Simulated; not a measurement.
# Mg: energies, forces and stress near the listed structure, part 2 of 2

How do energy, forces, pressure and gap of Mg change under random distortions, further strains and shifts, swapped elements, distortions that keep the symmetry? Each case is one self-consistent run.

DFT PBE, scalar-relativistic, plane waves, PAW.

## (7) Substitution of an element, cell strained: Mg → Be, first probe

Against the listed cell: Be takes all sites of Mg, and lengths are scaled by 0.809 as a first guess of the size; strain xx, yy, zz, yz, xz, xy = -1.0, -1.0, -1.0, +0.0, +0.0, +0.0 %.

Input file input.yaml:

```yaml
crystal:
  lattice:
    - [2.4420804043, 0.0, 0.0]
    - [-1.2210402022, 2.1149036682, 0.0]
    - [0.0, 0.0, 2.4377073239]
  atoms:
    - { symbol: Be, position: [0.0, 0.0, 0.0] }
basis:
  ecutwfc: 420
kpoints:
  mp_grid: { grid: [9, 9, 8] }
hamiltonian:
  xc: pbe
scf:
  occupations: { method: gaussian, width: 0.1 }
output:
  forces: true
  stress: true
  eigenvalues: true
```

Run with:

```console
$ dft run input.yaml --threads 1 --pin off --max-ram 1331MiB --backend cpu --events-out ev --progress --plain --runs-dir out
```

The program printed, cut to the lines that bear on the results:

```text
Warning: RAYON_NUM_THREADS=1 ignored (pool sized by the plan → 1); use --threads N
[...]
Pseudopotentials: kind: paw
Pseudopotential: Be, paw, valence charge 2, recommended cutoff 420 eV (normal), Be.paw
Functional definition: PBE
[...]
Crystal: 1 atoms, lattice volume = 12.590 Å³
Basis set: ecut = 420 eV, 231 PW (Γ), exchange–correlation on 36×36×36 points (8 copies of the dense FFT grid, shifted against one another)
Bands: 5, of which v1, the nominal top of the filled ones, is band 1 counted from 1 (0 counted from 0)
Symmetry: 24 space group operations
Space group: P6/mmm (ITA 191), of the structure as read, at distance tolerance 2.3e-5 Å
k-points: 60 of 648
[...]
SCF iter   1: F=—  HF=-91.917033 eV  |F-HF|=—  |Δ(HF+E_count)|=         —  Δρ=1.35e-3  dr2=2.32e-4  ethr=1.77e-3  ⟨swp⟩=5.2  Hψ=2917  notcnv=0
[...]
SCF iter   6: F=-91.917031 eV  HF=-91.917031 eV  |F-HF|=1.42e-14  |Δ(HF+E_count)|=  1.09e-11  Δρ=3.99e-8  dr2=1.73e-13  ethr=2.66e-12  ⟨swp⟩=1.0  Hψ=800  notcnv=0
[...]
SCF converged after 6 iterations
Free energy (F): -91.917031 eV
[...]
E sigma→0 (E₀):  -91.915279 eV
Entropy (-TS):   -0.003505 eV (-3.505 meV/atom)
Fermi energy:    4.314069 eV
[...]
--- Forces (eV/Å), atoms counted from 1 ---
  atom   1  Be     0.00000000     0.00000000     0.00000000
[...]
--- Stress (GPa, compression-positive) ---
      -26.331725       0.000000      -0.000000
        0.000000     -26.331725      -0.000000
       -0.000000      -0.000000       1.088742
  P = ⅓ Tr σ = -17.1916 GPa (-171.916 kbar)
--- Band table (eV; the first three rows and the last of 60) ---
  k-point 0: bands = ["-4.4886", "14.0201", "18.3096", "18.3096", "20.0532"]
[...]
```

Run time: 1.1 s. Hardware: 1 thread of an x86-64 CPU, shared host; peak memory 0.26 GiB.

## (8) Substitution of an element, cell strained: Mg → Be

input.yaml, as its differences from that of step 7:

```diff
@@ -10,3 +10,3 @@
 kpoints:
-  mp_grid: { grid: [9, 9, 8] }
+  mp_grid: { grid: [21, 21, 18] }
 hamiltonian:
```

Run with:

```console
$ dft run input.yaml --threads 1 --pin off --max-ram 1331MiB --backend cpu --events-out ev --progress --plain --runs-dir out
```

The program printed, cut to the lines that bear on the results:

```text
Warning: RAYON_NUM_THREADS=1 ignored (pool sized by the plan → 1); use --threads N
[...]
[... 3 set-up lines as earlier in the session ...]
[...]
Crystal: 1 atoms, lattice volume = 12.590 Å³
Basis set: ecut = 420 eV, 231 PW (Γ), exchange–correlation on 36×36×36 points (8 copies of the dense FFT grid, shifted against one another)
Bands: 5, of which v1, the nominal top of the filled ones, is band 1 counted from 1 (0 counted from 0)
[... 2 set-up lines as earlier in the session ...]
k-points: 480 of 7938
[...]
SCF iter   1: F=—  HF=-91.933331 eV  |F-HF|=—  |Δ(HF+E_count)|=         —  Δρ=8.99e-4  dr2=8.89e-5  ethr=1.77e-3  ⟨swp⟩=5.2  Hψ=23429  notcnv=0
[...]
SCF iter   6: F=-91.933358 eV  HF=-91.933358 eV  |F-HF|=3.69e-13  |Δ(HF+E_count)|=  3.90e-11  Δρ=1.00e-7  dr2=1.48e-12  ethr=9.39e-12  ⟨swp⟩=1.0  Hψ=6156  notcnv=0
[...]
SCF converged after 6 iterations
Free energy (F): -91.933358 eV
[...]
E sigma→0 (E₀):  -91.932466 eV
Entropy (-TS):   -0.001785 eV (-1.785 meV/atom)
Fermi energy:    4.212133 eV
[...]
--- Forces (eV/Å), atoms counted from 1 ---
  atom   1  Be    -0.00000000     0.00000000     0.00000000
[...]
--- Stress (GPa, compression-positive) ---
      -27.487977      -0.000000      -0.000000
       -0.000000     -27.487977      -0.000000
       -0.000000      -0.000000       2.192760
  P = ⅓ Tr σ = -17.5944 GPa (-175.944 kbar)
--- Band table (eV; the first three rows and the last of 480) ---
  k-point 0: bands = ["-4.4894", "14.0190", "18.3088", "18.3088", "20.0524"]
[...]
```

Run time: 5.5 s. Hardware: 1 thread of an x86-64 CPU, shared host; peak memory 0.32 GiB.

## (9) Substitution of an element, cell strained: Mg → Cd, first probe

The change: Cd takes all sites of Mg, and lengths are scaled by 1.013 as a first guess of the size; strain xx, yy, zz, yz, xz, xy = -1.8, -1.8, -7.8, +0.0, +0.0, +0.0 %.

Input file input.yaml:

```yaml
crystal:
  lattice:
    - [3.0344366839, 0.0, 0.0]
    - [-1.517218342, 2.6278992545, 0.0]
    - [0.0, 0.0, 2.8439803896]
  atoms:
    - { symbol: Cd, position: [0.0, 0.0, 0.0] }
basis:
  ecutwfc: 420
kpoints:
  mp_grid: { grid: [6, 6, 6] }
hamiltonian:
  xc: pbe
scf:
  occupations: { method: gaussian, width: 0.1 }
output:
  forces: true
  stress: true
  eigenvalues: true
```

Run with:

```console
$ dft run input.yaml --threads 1 --pin off --max-ram 1331MiB --backend cpu --events-out ev --progress --plain --runs-dir out
```

The program printed, cut to the lines that bear on the results:

```text
[...]
SCF converged after 6 iterations
Free energy (F): -8254.359784 eV
[...]
E sigma→0 (E₀):  -8254.358363 eV
Entropy (-TS):   -0.002841 eV (-2.841 meV/atom)
Fermi energy:    13.816212 eV
[...]
--- Forces (eV/Å), atoms counted from 1 ---
  atom   1  Cd    -0.00000000     0.00000000     0.00000000
[...]
--- Stress (GPa, compression-positive) ---
        3.481654      -0.000000      -0.000000
       -0.000000       3.481654      -0.000000
       -0.000000      -0.000000      10.360816
  P = ⅓ Tr σ = 5.7747 GPa (57.747 kbar)
--- Band table (eV; the first three rows and the last of 28) ---
  k-point 0: bands = ["-89.2535", "-50.2829", "-50.2829", "-50.2703", "3.7473", "4.6073", "4.6073", "5.1992", "5.4796", "5.4796", "24.0953", "27.0011", "27.1618", "27.1618"]
[...]
```

It took 1.5 s on 1 thread of an x86-64 CPU, shared host; peak memory 0.28 GiB.

## (10) One element swapped, cell strained: Mg → Cd

input.yaml, as its differences from that of step 9:

```diff
@@ -10,3 +10,3 @@
 kpoints:
-  mp_grid: { grid: [6, 6, 6] }
+  mp_grid: { grid: [15, 15, 14] }
 hamiltonian:
@@ -19 +19,2 @@
   eigenvalues: true
+  populations: true
```

Run with:

```console
$ dft run input.yaml --threads 1 --pin off --max-ram 1331MiB --backend cpu --events-out ev --progress --plain --runs-dir out
```

The program printed, cut to the lines that bear on the results:

```text
Warning: RAYON_NUM_THREADS=1 ignored (pool sized by the plan → 1); use --threads N
[...]
[... 1 set-up line as earlier in the session ...]
Pseudopotential: Cd, paw, valence charge 20, recommended cutoff 420 eV (normal), Cd.paw
[... 1 set-up line as earlier in the session ...]
[...]
Crystal: 1 atoms, lattice volume = 22.678 Å³
Basis set: ecut = 420 eV, 417 PW (Γ), exchange–correlation on 48×48×40 points (8 copies of the dense FFT grid, shifted against one another)
Bands: 14, of which v1, the nominal top of the filled ones, is band 10 counted from 1 (9 counted from 0)
[... 2 set-up lines as earlier in the session ...]
k-points: 216 of 3150
[...]
SCF iter   1: F=—  HF=-8254.330190 eV  |F-HF|=—  |Δ(HF+E_count)|=         —  Δρ=1.95e-3  dr2=1.32e-3  ethr=1.77e-3  ⟨swp⟩=5.1  Hψ=15312  notcnv=0
[...]
SCF iter   6: F=-8254.329945 eV  HF=-8254.329945 eV  |F-HF|=2.55e-11  |Δ(HF+E_count)|=   1.46e-8  Δρ=1.10e-6  dr2=2.29e-10  ethr=4.34e-11  ⟨swp⟩=2.3  Hψ=9093  notcnv=0
[...]
SCF converged after 6 iterations
Free energy (F): -8254.329945 eV
[...]
E sigma→0 (E₀):  -8254.329096 eV
Entropy (-TS):   -0.001699 eV (-1.699 meV/atom)
Fermi energy:    13.679010 eV
[...]
--- Forces (eV/Å), atoms counted from 1 ---
  atom   1  Cd     0.00000000     0.00000000     0.00000000
[...]
--- Stress (GPa, compression-positive) ---
        3.011592      -0.000000      -0.000000
       -0.000000       3.011592      -0.000000
       -0.000000      -0.000000       9.693530
  P = ⅓ Tr σ = 5.2389 GPa (52.389 kbar)
--- Band table (eV; the first three rows and the last of 216) ---
  k-point 0: bands = ["-89.2703", "-50.3013", "-50.2929", "-50.2929", "3.7200", "4.6039", "4.6039", "5.1941", "5.4582", "5.4582", "24.0894", "27.0031", "27.1542", "27.1542"]
[...]
--- Löwdin populations: 1 site ---
  site symbol       q [e]
     0     Cd     19.5652
  spilling = 0.021739 (of n_electrons = 20.000000)
```

Wall time 8.1 s (1 thread of an x86-64 CPU, shared host); peak memory 0.35 GiB.

By site:

```csv
atom,Löwdin electrons
Cd1,19.57
```

The Löwdin counts miss 0.43 of the 20 electrons, which the atomic orbitals do not span, so they are no charges.

## (11) Summary of results

What follows sums up all 2 parts.

```
step                                                case  energy (meV/atom)  pressure (GPa)  largest force (eV/Å)  gap on the mesh (eV)
   3         one element swapped, cell strained: Mg → Ca                n/a             4.9                  0.00                  0.00
   4                  a random distortion, cell strained               +0.0             2.0                  0.00                  0.00
   5                     a change within the space group             +26.7*            -1.7                  0.00                  0.00
   6                     a change within the space group             +90.2*             6.6                  0.00                  0.00
   8  substitution of an element, cell strained: Mg → Be                n/a           -17.6                  0.00                  0.00
  10         one element swapped, cell strained: Mg → Cd                n/a             5.2                  0.00                  0.00
```

Energies are counted from step 4, with the smearing taken to zero; a star marks another k mesh, which can shift energies by itself, so starred rows don't rank against the others. Other atoms or functionals have another zero of energy (n/a). A gap of 0.00 means none on the mesh at this level.

With one atom in the cell, moving it shifts the whole crystal, so no force arises from that. The distorted cells of the listed formula and level show no gap on the mesh.
